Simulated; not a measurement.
# CH₃Ga (singlet): PBE, r2SCAN, PBE0, B3LYP, wB97M-V, B2PLYP, RPA-PBE over vertical spin and charge gaps, cc-pVDZ

How well do these functionals follow the top wave-function level for CH₃Ga (singlet) over vertical spin and charge gaps?

Computed with an electronic-structure code, Gaussian basis. Level: cc-pVDZ, all electrons in the functionals, frozen cores in the correlation of double hybrids and RPA.

The runs, in order: PBE, r2SCAN, PBE0, B3LYP, wB97M-V, B2PLYP, RPA-PBE, at charge 0, singlet; charge 0, triplet; charge 1, doublet.

7 further runs of the same task are left out: 4 for a known fault of the program, 3 set aside as unsound or not needed.

## Step 1: The geometry

The geometry is a PBE0/def2-TZVP stationary point (not a proven minimum). No spin-orbit coupling is included. The filled d shell of Ga may be among the frozen orbitals whatever the setting's name suggests; the logs give the count.

5 atoms, charge 0, spin multiplicity 1.

Atoms are counted from 1 here; the program's logs count them from 0.

Bond lengths: C1–Ga2 2.035 Å, C1–H3 1.097 Å, C1–H4 1.097 Å, C1–H5 1.097 Å. Angles: Ga2–C1–H3 111.3°, Ga2–C1–H4 111.3°, Ga2–C1–H5 111.3°, H3–C1–H4 107.6°, H3–C1–H5 107.6°, H4–C1–H5 107.6°.

No dispersion term is added; wB97M-V holds VV10 nonlocal correlation. B3LYP takes the VWN-RPA correlation.

The geometry shown and the zero of energy belong to the point charge 0, singlet. The yardstick, UCCSDT(Q), and other wave-function levels (R restricted, U unrestricted, valence and pair active spaces) come from earlier runs.

## Step 2: PBE, charge 0, singlet

Input file in.yaml:

```yaml
crystal:
  periodic: [false, false, false]
  atoms:
    - {symbol: C, position_ang: [-1.659818, -0.017478, -0.000395]}
    - {symbol: Ga, position_ang: [0.375183, 0.003951, 0.000089]}
    - {symbol: H, position_ang: [-2.068843, 0.999956, 0.001262]}
    - {symbol: H, position_ang: [-2.052900, -0.534005, 0.883440]}
    - {symbol: H, position_ang: [-2.052511, -0.530967, -0.886170]}
basis:
  gaussian: {orbitals: cc-pVDZ}
hamiltonian: {xc: {name: PBE}}
output: {orbitals: {seedname: orbitals}}
```

Run with:

```bash
$ dft run in.yaml --threads 1 --pin off --events-out ev --progress --plain --max-ram 4096MiB --backend cpu
```

Log:

```text
Functional definition: PBE
  name "PBE"
  cite "Perdew, Burke & Ernzerhof, Phys. Rev. Lett. 77, 3865 (1996) doi:10.1103/PhysRevLett.77.3865"
  parent pbe
  parameter kappa = 0.804
  parameter beta = 0.06672455060314922
  exchange = pbe_x(kappa = kappa, mu = beta*pi^2/3)
  correlation = pbe_c(beta = beta)
732 factors; their error is unknown
mean field evaluation 1: about -53444.1277 eV, gradient 5.8e1 eV
mean field evaluation 2: about -53405.2624 eV, gradient 9.9e1 eV
mean field evaluation 4: about -53452.7629 eV, gradient 5.2e0 eV
mean field evaluation 8: about -53452.8891 eV, gradient 9.7e-2 eV
mean field evaluation 16: about -53452.8891 eV, gradient 2.4e-5 eV
mean field -53452.88908315 eV, -1964.3574421364 hartree, gradient 2.4e-5 eV, S^2 0.000000; 0 other end points of the search recorded, 0 dependent functions left out
reference -53452.88911140 eV, -1964.3574431743 hartree; 20, 20 occupied and 36, 36 virtual orbitals, 732 factors
Total energy: -53452.88911140 eV, -1964.3574431743 hartree
```

Wall time 0.75 s (1 thread of AMD EPYC 7R13, shared host).

## Step 3: PBE, charge 0, triplet

Edit in.yaml of step 2 so:

```diff
@@ -10,2 +10,3 @@
   gaussian: {orbitals: cc-pVDZ}
+magnetization: {spin_polarized: true, initial_magnetization: 2}
 hamiltonian: {xc: {name: PBE}}
```

Same command.

Log:

```text
Functional definition: PBE
  name "PBE"
  cite "Perdew, Burke & Ernzerhof, Phys. Rev. Lett. 77, 3865 (1996) doi:10.1103/PhysRevLett.77.3865"
  parent pbe
  parameter kappa = 0.804
  parameter beta = 0.06672455060314922
  exchange = pbe_x(kappa = kappa, mu = beta*pi^2/3)
  correlation = pbe_c(beta = beta)
732 factors; their error is unknown
mean field evaluation 1: about -53442.4759 eV, gradient 3.9e1 eV
mean field evaluation 2: about -53413.8031 eV, gradient 6.9e1 eV
mean field evaluation 4: about -53450.5811 eV, gradient 3.6e0 eV
mean field evaluation 8: about -53450.7245 eV, gradient 3.5e-2 eV
mean field evaluation 16: about -53450.7088 eV, gradient 1.1e-5 eV
mean field evaluation 32: about -53450.7066 eV, gradient 4.3e-1 eV
mean field evaluation 64: about -53450.7091 eV, gradient 3.1e-2 eV
mean field -53450.70888298 eV, -1964.2773212579 hartree, gradient 1.2e-6 eV, S^2 2.002394; 5 other end points of the search recorded, 0 dependent functions left out
reference -53450.70891728 eV, -1964.2773225181 hartree; 21, 19 occupied and 35, 37 virtual orbitals, 732 factors
Total energy: -53450.70891728 eV, -1964.2773225181 hartree
```

Run time: 15 s. Hardware: 1 thread of AMD EPYC 7R13, shared host.

From the report: ⟨S²⟩ of the determinant 2.002 (pure triplet: 2.00).

From charge 0, singlet: +50.3 kcal/mol.

## Step 4: PBE, charge 1, doublet

Edit in.yaml of step 3 so:

```diff
@@ -10,3 +10,4 @@
   gaussian: {orbitals: cc-pVDZ}
-magnetization: {spin_polarized: true, initial_magnetization: 2}
+total_charge: 1
+magnetization: {spin_polarized: true, initial_magnetization: 1}
 hamiltonian: {xc: {name: PBE}}
```

The command is unchanged.

Log:

```text
Functional definition: PBE
  name "PBE"
  cite "Perdew, Burke & Ernzerhof, Phys. Rev. Lett. 77, 3865 (1996) doi:10.1103/PhysRevLett.77.3865"
  parent pbe
  parameter kappa = 0.804
  parameter beta = 0.06672455060314922
  exchange = pbe_x(kappa = kappa, mu = beta*pi^2/3)
  correlation = pbe_c(beta = beta)
732 factors; their error is unknown
mean field evaluation 1: about -53423.2388 eV, gradient 6.2e1 eV
mean field evaluation 2: about -53270.8559 eV, gradient 1.1e2 eV
mean field evaluation 4: about -53444.5720 eV, gradient 8.3e0 eV
mean field evaluation 8: about -53445.1073 eV, gradient 2.1e-1 eV
mean field evaluation 16: about -53445.0918 eV, gradient 5.0e-5 eV
mean field -53445.09181427 eV, -1964.0708977899 hartree, gradient 4.4e-6 eV, S^2 0.753855; 0 other end points of the search recorded, 0 dependent functions left out
reference -53445.09184712 eV, -1964.0708989973 hartree; 20, 19 occupied and 36, 37 virtual orbitals, 732 factors
Total energy: -53445.09184712 eV, -1964.0708989973 hartree
```

It took 1.3 s on 1 thread of AMD EPYC 7R13, shared host.

From the report: ⟨S²⟩ of the determinant 0.754 (pure doublet: 0.75).

From charge 0, singlet: +179.8 kcal/mol.

## Step 5: r2SCAN, charge 0, singlet

Edit in.yaml of step 4 so:

```diff
@@ -10,5 +10,3 @@
   gaussian: {orbitals: cc-pVDZ}
-total_charge: 1
-magnetization: {spin_polarized: true, initial_magnetization: 1}
-hamiltonian: {xc: {name: PBE}}
-output: {orbitals: {seedname: orbitals}}
+hamiltonian: {xc: {name: r2SCAN}}
+output: {forces: true}
```

Launched as before.

Log (excerpt; [...] marks lines left out):

```text
Functional definition: r2SCAN
  name "r2SCAN"
  cite "Furness, Kaplan, Ning, Perdew & Sun, J. Phys. Chem. Lett. 11, 8208 (2020) doi:10.1021/acs.jpclett.0c02405"
  cite "Furness, Kaplan, Ning, Perdew & Sun, J. Phys. Chem. Lett. 11, 9248 (2020) doi:10.1021/acs.jpclett.0c03077"
  parent r2scan
[...]
732 factors; their error is unknown
[...]
mean field -53461.26426561 eV, -1964.6652244146 hartree, gradient 1.3e-5 eV, S^2 0.000000; 0 other end points of the search recorded, 0 dependent functions left out
[...]
reference -53461.26427412 eV, -1964.6652247273 hartree; 20, 20 occupied and 36, 36 virtual orbitals, 732 factors
Total energy: -53461.26427412 eV, -1964.6652247273 hartree
Atom 0 at    -1.659818    -0.017478    -0.000395 Å, force     0.398497     0.004170     0.000095 eV/Å
Atom 1 at     0.375183     0.003951     0.000089 Å, force     0.019501     0.000219     0.000005 eV/Å
Atom 2 at    -2.068843     0.999956     0.001262 Å, force    -0.142563     0.306772     0.000495 eV/Å
Atom 3 at    -2.052900    -0.534005     0.883440 Å, force    -0.137776    -0.156039     0.266666 eV/Å
Atom 4 at    -2.052511    -0.530967    -0.886170 Å, force    -0.137659    -0.155122    -0.267260 eV/Å
Dipole moment:    -0.144634    -0.001522    -0.000034 e Å
```

Wall time 1.8 s (1 thread of AMD EPYC 7R13, shared host).

## Step 6: r2SCAN, charge 0, triplet

Edit in.yaml of step 5 so:

```diff
@@ -10,2 +10,3 @@
   gaussian: {orbitals: cc-pVDZ}
+magnetization: {spin_polarized: true, initial_magnetization: 2}
 hamiltonian: {xc: {name: r2SCAN}}
```

Launched as before.

Log (excerpt; [...] marks lines left out):

```text
Functional definition: r2SCAN
  name "r2SCAN"
  cite "Furness, Kaplan, Ning, Perdew & Sun, J. Phys. Chem. Lett. 11, 8208 (2020) doi:10.1021/acs.jpclett.0c02405"
  cite "Furness, Kaplan, Ning, Perdew & Sun, J. Phys. Chem. Lett. 11, 9248 (2020) doi:10.1021/acs.jpclett.0c03077"
  parent r2scan
[...]
732 factors; their error is unknown
[...]
mean field -53459.24142346 eV, -1964.5908863368 hartree, gradient 2.7e-6 eV, S^2 2.005963; 7 other end points of the search recorded, 0 dependent functions left out
[...]
reference -53459.24143568 eV, -1964.5908867861 hartree; 21, 19 occupied and 35, 37 virtual orbitals, 732 factors
WARN: the results are in doubt because the forces break the atoms' symmetry
Total energy: -53459.24143568 eV, -1964.5908867861 hartree
Atom 0 at    -1.659818    -0.017478    -0.000395 Å, force    -0.738572    -0.305160     0.064526 eV/Å
Atom 1 at     0.375183     0.003951     0.000089 Å, force    -0.038953     0.084043    -0.018437 eV/Å
Atom 2 at    -2.068843     0.999956     0.001262 Å, force     0.313327     0.324252    -0.020557 eV/Å
Atom 3 at    -2.052900    -0.534005     0.883440 Å, force     0.221230    -0.057014     0.250520 eV/Å
Atom 4 at    -2.052511    -0.530967    -0.886170 Å, force     0.242967    -0.046120    -0.276051 eV/Å
Dipole moment:    -0.234929    -0.009398     0.001707 e Å
In doubt: the forces break the atoms' symmetry
```

Wall time 56 s (1 thread of AMD EPYC 7R13, shared host).

From the report: ⟨S²⟩ of the determinant 2.006 (pure triplet: 2.00). The program marks this result as in doubt; its last lines say why.

From charge 0, singlet: +46.6 kcal/mol.

## Step 7: r2SCAN, charge 1, doublet

Edit in.yaml of step 6 so:

```diff
@@ -10,3 +10,4 @@
   gaussian: {orbitals: cc-pVDZ}
-magnetization: {spin_polarized: true, initial_magnetization: 2}
+total_charge: 1
+magnetization: {spin_polarized: true, initial_magnetization: 1}
 hamiltonian: {xc: {name: r2SCAN}}
```

The command is unchanged.

Log (excerpt; [...] marks lines left out):

```text
Functional definition: r2SCAN
  name "r2SCAN"
  cite "Furness, Kaplan, Ning, Perdew & Sun, J. Phys. Chem. Lett. 11, 8208 (2020) doi:10.1021/acs.jpclett.0c02405"
  cite "Furness, Kaplan, Ning, Perdew & Sun, J. Phys. Chem. Lett. 11, 9248 (2020) doi:10.1021/acs.jpclett.0c03077"
  parent r2scan
[...]
732 factors; their error is unknown
[...]
mean field -53453.47283157 eV, -1964.3788944949 hartree, gradient 6.2e-5 eV, S^2 0.761280; 0 other end points of the search recorded, 0 dependent functions left out
[...]
reference -53453.47284335 eV, -1964.3788949279 hartree; 20, 19 occupied and 36, 37 virtual orbitals, 732 factors
Total energy: -53453.47284335 eV, -1964.3788949279 hartree
Atom 0 at    -1.659818    -0.017478    -0.000395 Å, force    -1.131273    -0.011920    -0.000269 eV/Å
Atom 1 at     0.375183     0.003951     0.000089 Å, force    -0.226615    -0.002384    -0.000054 eV/Å
Atom 2 at    -2.068843     0.999956     0.001262 Å, force     0.447871     0.456844     0.000883 eV/Å
Atom 3 at    -2.052900    -0.534005     0.883440 Å, force     0.454923    -0.221942     0.391252 eV/Å
Atom 4 at    -2.052511    -0.530967    -0.886170 Å, force     0.455095    -0.220598    -0.391811 eV/Å
Dipole moment:    -0.083924    -0.000880    -0.000020 e Å
```

Run time: 3.6 s. Hardware: 1 thread of AMD EPYC 7R13, shared host.

From the report: ⟨S²⟩ of the determinant 0.761 (pure doublet: 0.75).

From charge 0, singlet: +179.7 kcal/mol.

## Step 8: PBE0, charge 0, singlet

Edit in.yaml of step 7 so:

```diff
@@ -10,5 +10,3 @@
   gaussian: {orbitals: cc-pVDZ}
-total_charge: 1
-magnetization: {spin_polarized: true, initial_magnetization: 1}
-hamiltonian: {xc: {name: r2SCAN}}
-output: {forces: true}
+hamiltonian: {xc: {name: PBE0}}
+output: {forces: true, orbitals: {seedname: orbitals}}
```

The command is unchanged.

Log (excerpt; [...] marks lines left out):

```text
Functional definition: PBE0
  name "PBE0"
  cite "Adamo & Barone, J. Chem. Phys. 110, 6158 (1999) doi:10.1063/1.478522"
  cite "Perdew, Burke & Ernzerhof, Phys. Rev. Lett. 77, 3865 (1996) doi:10.1103/PhysRevLett.77.3865"
  parent pbe
[...]
586 factors; integrals over basis functions are off by at most 9.6e-4 eV
[...]
mean field -53454.18914887 eV, -1964.4052186701 hartree, gradient 6.1e-6 eV, S^2 0.000000; 0 other end points of the search recorded, 0 dependent functions left out
[...]
reference -53454.18917030 eV, -1964.4052194578 hartree; 20, 20 occupied and 36, 36 virtual orbitals, 586 factors
Total energy: -53454.18917030 eV, -1964.4052194578 hartree
Atom 0 at    -1.659818    -0.017478    -0.000395 Å, force     0.269656     0.002838     0.000064 eV/Å
Atom 1 at     0.375183     0.003951     0.000089 Å, force     0.087822     0.000918     0.000021 eV/Å
Atom 2 at    -2.068843     0.999956     0.001262 Å, force    -0.122260     0.292196     0.000475 eV/Å
Atom 3 at    -2.052900    -0.534005     0.883440 Å, force    -0.117664    -0.148412     0.253864 eV/Å
Atom 4 at    -2.052511    -0.530967    -0.886170 Å, force    -0.117553    -0.147540    -0.254424 eV/Å
Dipole moment:    -0.135932    -0.001432    -0.000032 e Å
```

Wall time 1.5 s (1 thread of AMD EPYC 7R13, shared host).

## Step 9: PBE0, charge 0, triplet

Edit in.yaml of step 8 so:

```diff
@@ -10,2 +10,3 @@
   gaussian: {orbitals: cc-pVDZ}
+magnetization: {spin_polarized: true, initial_magnetization: 2}
 hamiltonian: {xc: {name: PBE0}}
```

Launched as before.

Log (excerpt; [...] marks lines left out):

```text
Functional definition: PBE0
  name "PBE0"
  cite "Adamo & Barone, J. Chem. Phys. 110, 6158 (1999) doi:10.1063/1.478522"
  cite "Perdew, Burke & Ernzerhof, Phys. Rev. Lett. 77, 3865 (1996) doi:10.1103/PhysRevLett.77.3865"
  parent pbe
[...]
586 factors; integrals over basis functions are off by at most 9.6e-4 eV
[...]
mean field -53452.07636462 eV, -1964.3275752812 hartree, gradient 3.0e-6 eV, S^2 2.004817; 5 other end points of the search recorded, 0 dependent functions left out
[...]
reference -53452.07639055 eV, -1964.3275762341 hartree; 21, 19 occupied and 35, 37 virtual orbitals, 586 factors
Total energy: -53452.07639055 eV, -1964.3275762341 hartree
Atom 0 at    -1.659818    -0.017478    -0.000395 Å, force    -0.838976    -0.303623    -0.000706 eV/Å
Atom 1 at     0.375183     0.003951     0.000089 Å, force     0.010356     0.082223     0.000143 eV/Å
Atom 2 at    -2.068843     0.999956     0.001262 Å, force     0.327428     0.315999     0.000614 eV/Å
Atom 3 at    -2.052900    -0.534005     0.883440 Å, force     0.250541    -0.047730     0.250819 eV/Å
Atom 4 at    -2.052511    -0.530967    -0.886170 Å, force     0.250651    -0.046869    -0.250871 eV/Å
Dipole moment:    -0.235736    -0.010857    -0.000070 e Å
```

Wall time 20 s (1 thread of AMD EPYC 7R13, shared host).

From the report: ⟨S²⟩ of the determinant 2.005 (pure triplet: 2.00).

From charge 0, singlet: +48.7 kcal/mol.

## Step 10: PBE0, charge 1, doublet

Edit in.yaml of step 9 so:

```diff
@@ -10,3 +10,4 @@
   gaussian: {orbitals: cc-pVDZ}
-magnetization: {spin_polarized: true, initial_magnetization: 2}
+total_charge: 1
+magnetization: {spin_polarized: true, initial_magnetization: 1}
 hamiltonian: {xc: {name: PBE0}}
```

Same command.

Log (excerpt; [...] marks lines left out):

```text
Functional definition: PBE0
  name "PBE0"
  cite "Adamo & Barone, J. Chem. Phys. 110, 6158 (1999) doi:10.1063/1.478522"
  cite "Perdew, Burke & Ernzerhof, Phys. Rev. Lett. 77, 3865 (1996) doi:10.1103/PhysRevLett.77.3865"
  parent pbe
[...]
586 factors; integrals over basis functions are off by at most 9.6e-4 eV
[...]
mean field -53446.40253499 eV, -1964.1190658881 hartree, gradient 5.6e-5 eV, S^2 0.758651; 0 other end points of the search recorded, 0 dependent functions left out
[...]
reference -53446.40255916 eV, -1964.1190667765 hartree; 20, 19 occupied and 36, 37 virtual orbitals, 586 factors
Total energy: -53446.40255916 eV, -1964.1190667765 hartree
Atom 0 at    -1.659818    -0.017478    -0.000395 Å, force    -1.195458    -0.012593    -0.000284 eV/Å
Atom 1 at     0.375183     0.003951     0.000089 Å, force    -0.165126    -0.001744    -0.000039 eV/Å
Atom 2 at    -2.068843     0.999956     0.001262 Å, force     0.448821     0.450816     0.000872 eV/Å
Atom 3 at    -2.052900    -0.534005     0.883440 Å, force     0.455796    -0.218903     0.386023 eV/Å
Atom 4 at    -2.052511    -0.530967    -0.886170 Å, force     0.455966    -0.217576    -0.386572 eV/Å
Dipole moment:    -0.071016    -0.000748    -0.000017 e Å
```

Wall time 2.3 s (1 thread of AMD EPYC 7R13, shared host).

From the report: ⟨S²⟩ of the determinant 0.759 (pure doublet: 0.75).

From charge 0, singlet: +179.6 kcal/mol.

## Step 11: B3LYP, charge 0, singlet

Edit in.yaml of step 10 so:

```diff
@@ -10,5 +10,2 @@
   gaussian: {orbitals: cc-pVDZ}
-total_charge: 1
-magnetization: {spin_polarized: true, initial_magnetization: 1}
-hamiltonian: {xc: {name: PBE0}}
-output: {forces: true, orbitals: {seedname: orbitals}}
+hamiltonian: {xc: {name: B3LYP}}
```

Same command.

Log (excerpt; [...] marks lines left out):

```text
Functional definition: B3LYP
  name "B3LYP"
  cite "Stephens, Devlin, Chabalowski & Frisch, J. Phys. Chem. 98, 11623 (1994) doi:10.1021/j100096a001"
  cite "Becke, Phys. Rev. A 38, 3098 (1988) doi:10.1103/PhysRevA.38.3098"
  cite "Lee, Yang & Parr, Phys. Rev. B 37, 785 (1988) doi:10.1103/PhysRevB.37.785"
  cite "Vosko, Wilk & Nusair, Can. J. Phys. 58, 1200 (1980) doi:10.1139/p80-159"
[...]
586 factors; integrals over basis functions are off by at most 9.6e-4 eV
[...]
mean field -53464.01709839 eV, -1964.7663891533 hartree, gradient 8.0e-5 eV, S^2 0.000000; 0 other end points of the search recorded, 0 dependent functions left out
reference -53464.01728246 eV, -1964.7663959178 hartree; 20, 20 occupied and 36, 36 virtual orbitals, 586 factors
Total energy: -53464.01728246 eV, -1964.7663959178 hartree
```

Run time: 1.2 s. Hardware: 1 thread of AMD EPYC 7R13, shared host.

## Step 12: B3LYP, charge 0, triplet

Edit in.yaml of step 11 so:

```diff
@@ -10,2 +10,3 @@
   gaussian: {orbitals: cc-pVDZ}
+magnetization: {spin_polarized: true, initial_magnetization: 2}
 hamiltonian: {xc: {name: B3LYP}}
```

Launched as before.

Log (excerpt; [...] marks lines left out):

```text
Functional definition: B3LYP
  name "B3LYP"
  cite "Stephens, Devlin, Chabalowski & Frisch, J. Phys. Chem. 98, 11623 (1994) doi:10.1021/j100096a001"
  cite "Becke, Phys. Rev. A 38, 3098 (1988) doi:10.1103/PhysRevA.38.3098"
  cite "Lee, Yang & Parr, Phys. Rev. B 37, 785 (1988) doi:10.1103/PhysRevB.37.785"
  cite "Vosko, Wilk & Nusair, Can. J. Phys. 58, 1200 (1980) doi:10.1139/p80-159"
[...]
586 factors; integrals over basis functions are off by at most 9.6e-4 eV
[...]
mean field -53461.73045565 eV, -1964.6823565827 hartree, gradient 1.0e-6 eV, S^2 2.004126; 5 other end points of the search recorded, 0 dependent functions left out
reference -53461.73065249 eV, -1964.6823638165 hartree; 21, 19 occupied and 35, 37 virtual orbitals, 586 factors
Total energy: -53461.73065249 eV, -1964.6823638165 hartree
```

Wall time 16 s (1 thread of AMD EPYC 7R13, shared host).

From the report: ⟨S²⟩ of the determinant 2.004 (pure triplet: 2.00).

From charge 0, singlet: +52.7 kcal/mol.

## Step 13: B3LYP, charge 1, doublet

Edit in.yaml of step 12 so:

```diff
@@ -10,3 +10,4 @@
   gaussian: {orbitals: cc-pVDZ}
-magnetization: {spin_polarized: true, initial_magnetization: 2}
+total_charge: 1
+magnetization: {spin_polarized: true, initial_magnetization: 1}
 hamiltonian: {xc: {name: B3LYP}}
```

Same command.

Log (excerpt; [...] marks lines left out):

```text
Functional definition: B3LYP
  name "B3LYP"
  cite "Stephens, Devlin, Chabalowski & Frisch, J. Phys. Chem. 98, 11623 (1994) doi:10.1021/j100096a001"
  cite "Becke, Phys. Rev. A 38, 3098 (1988) doi:10.1103/PhysRevA.38.3098"
  cite "Lee, Yang & Parr, Phys. Rev. B 37, 785 (1988) doi:10.1103/PhysRevB.37.785"
  cite "Vosko, Wilk & Nusair, Can. J. Phys. 58, 1200 (1980) doi:10.1139/p80-159"
[...]
586 factors; integrals over basis functions are off by at most 9.6e-4 eV
[...]
mean field -53456.13067310 eV, -1964.4765683696 hartree, gradient 1.8e-5 eV, S^2 0.756444; 0 other end points of the search recorded, 0 dependent functions left out
reference -53456.13087008 eV, -1964.4765756084 hartree; 20, 19 occupied and 36, 37 virtual orbitals, 586 factors
Total energy: -53456.13087008 eV, -1964.4765756084 hartree
```

Wall time 1.8 s (1 thread of AMD EPYC 7R13, shared host).

From the report: ⟨S²⟩ of the determinant 0.756 (pure doublet: 0.75).

From charge 0, singlet: +181.9 kcal/mol.

## Step 14: wB97M-V, charge 0, singlet

Edit in.yaml of step 13 so:

```diff
@@ -10,4 +10,3 @@
   gaussian: {orbitals: cc-pVDZ}
-total_charge: 1
-magnetization: {spin_polarized: true, initial_magnetization: 1}
-hamiltonian: {xc: {name: B3LYP}}
+hamiltonian: {xc: {name: wB97M-V}}
+output: {forces: true, orbitals: {seedname: orbitals}}
```

Launched as before.

Log (excerpt; [...] marks lines left out):

```text
Functional definition: wB97M-V
  name "wB97M-V"
  cite "Mardirossian & Head-Gordon, J. Chem. Phys. 144, 214110 (2016) doi:10.1063/1.4952647"
  cite "Becke, J. Chem. Phys. 107, 8554 (1997) doi:10.1063/1.475007"
  cite "Vydrov & Van Voorhis, J. Chem. Phys. 133, 244103 (2010) doi:10.1063/1.3521275"
  # Of w^i u^j: cxij and so on, Table III.
[...]
  gx(w, u) = 1 - cx + cx01*u + cx10*w
  gss(w, u) = css00 + css04*u^4 + css10*w + css20*w^2 + css43*w^4*u^3
  gos(w, u) = cos00 + cos10*w + (cos20 + cos21*u)*w^2 + (cos60 + cos61*u)*w^6
[...]
      + integral(e_c_pw_mod_opposite_spin*gos(b97_w_opposite, b97_u_opposite)) + vv10(b, c)
586 factors; integrals over basis functions are off by at most 9.6e-4 eV
181 factors; integrals over basis functions are off by at most 6.1e-6 eV
[...]
mean field -53458.91487618 eV, -1964.5788859456 hartree, gradient 4.2e-5 eV, S^2 0.000000; 0 other end points of the search recorded, 0 dependent functions left out
[...]
reference -53458.91491074 eV, -1964.5788872158 hartree; 20, 20 occupied and 36, 36 virtual orbitals, 586 factors
Total energy: -53458.91491074 eV, -1964.5788872158 hartree
Atom 0 at    -1.659818    -0.017478    -0.000395 Å, force     0.371593     0.003876     0.000088 eV/Å
Atom 1 at     0.375183     0.003951     0.000089 Å, force     0.003151     0.000003     0.000001 eV/Å
Atom 2 at    -2.068843     0.999956     0.001262 Å, force    -0.127767     0.264479     0.000426 eV/Å
Atom 3 at    -2.052900    -0.534005     0.883440 Å, force    -0.123539    -0.134574     0.229894 eV/Å
Atom 4 at    -2.052511    -0.530967    -0.886170 Å, force    -0.123438    -0.133784    -0.230409 eV/Å
Dipole moment:    -0.122500    -0.001288    -0.000029 e Å
```

Wall time 4.4 s (1 thread of AMD EPYC 7R13, shared host).

(Part 1 of 2 ends here.)
